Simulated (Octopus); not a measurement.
Si under changes of volume

One of the cells (21.259 Å³/atom); the others are scaled copies at fixed shape and fractional positions:

```
CELL_PARAMETERS angstrom
-3.32544 3.32544 1.92239
3.32544 -3.32544 1.92239
3.32544 3.32544 -1.92239
ATOMIC_POSITIONS crystal
Si 0.82120 0.17880 0.00000
Si 0.17880 0.82120 0.00000
Si 0.82120 0.82120 0.64240
Si 0.17880 0.17880 0.35760
```

This isn't the form of Si at room conditions, which is diamond.

```yaml
Program: Octopus 16.4
Functional: PBEsol
Potentials_or_basis: pseudodojo_pbesol (PseudoDojo 0.4, PBEsol)
Grid_spacing: 0.203 Å
k_mesh: 8 × 8 × 8
Occupations: fermi-dirac, width 0.05 eV
Spin: no spin polarisation
```

```csv
volume (Å³/atom),energy over the lowest point (meV/atom),gap on the mesh (eV),largest force (eV/Å)
19.983,18.96,0.02,0.077
20.409,7.38,0.09,0.045
20.834,1.09,0.16,0.014
21.259,0.00,0.16,0.015
21.684,?,?,?
22.109,11.06,0.16,0.068
22.534,22.02,0.16,0.092
```

Task: What does the run at 21.684 Å³/atom give?

Result: Energy over the lowest point 3.37 meV/atom; gap on the mesh 0.16 eV; largest force 0.043 eV/Å.

Worked out: A Birch-Murnaghan fit of order 3 (a polynomial in V^(-2/3)) to the other rows has its minimum at 21.14 Å³/atom with B0 = V·E''(V) = 87 GPa and B' = 4.4 at fixed shape and positions, which overstates the stiffness. It gives 3.49 meV/atom at 21.684 Å³/atom, against the run's 3.37.

Energies are extrapolated to zero smearing.

A mesh can miss the band edges.

Cost: 7 timed runs behind this (PBEsol equation of state; inputs of 4 atoms) took 4.6 to 5.8 min of wall time each (median 5 min), on one thread of Intel Xeon Platinum 8488C (Sapphire Rapids). Launch command: `OMP_NUM_THREADS=1 octopus > out.log`. The hosts were shared with other jobs, which can slow a run.
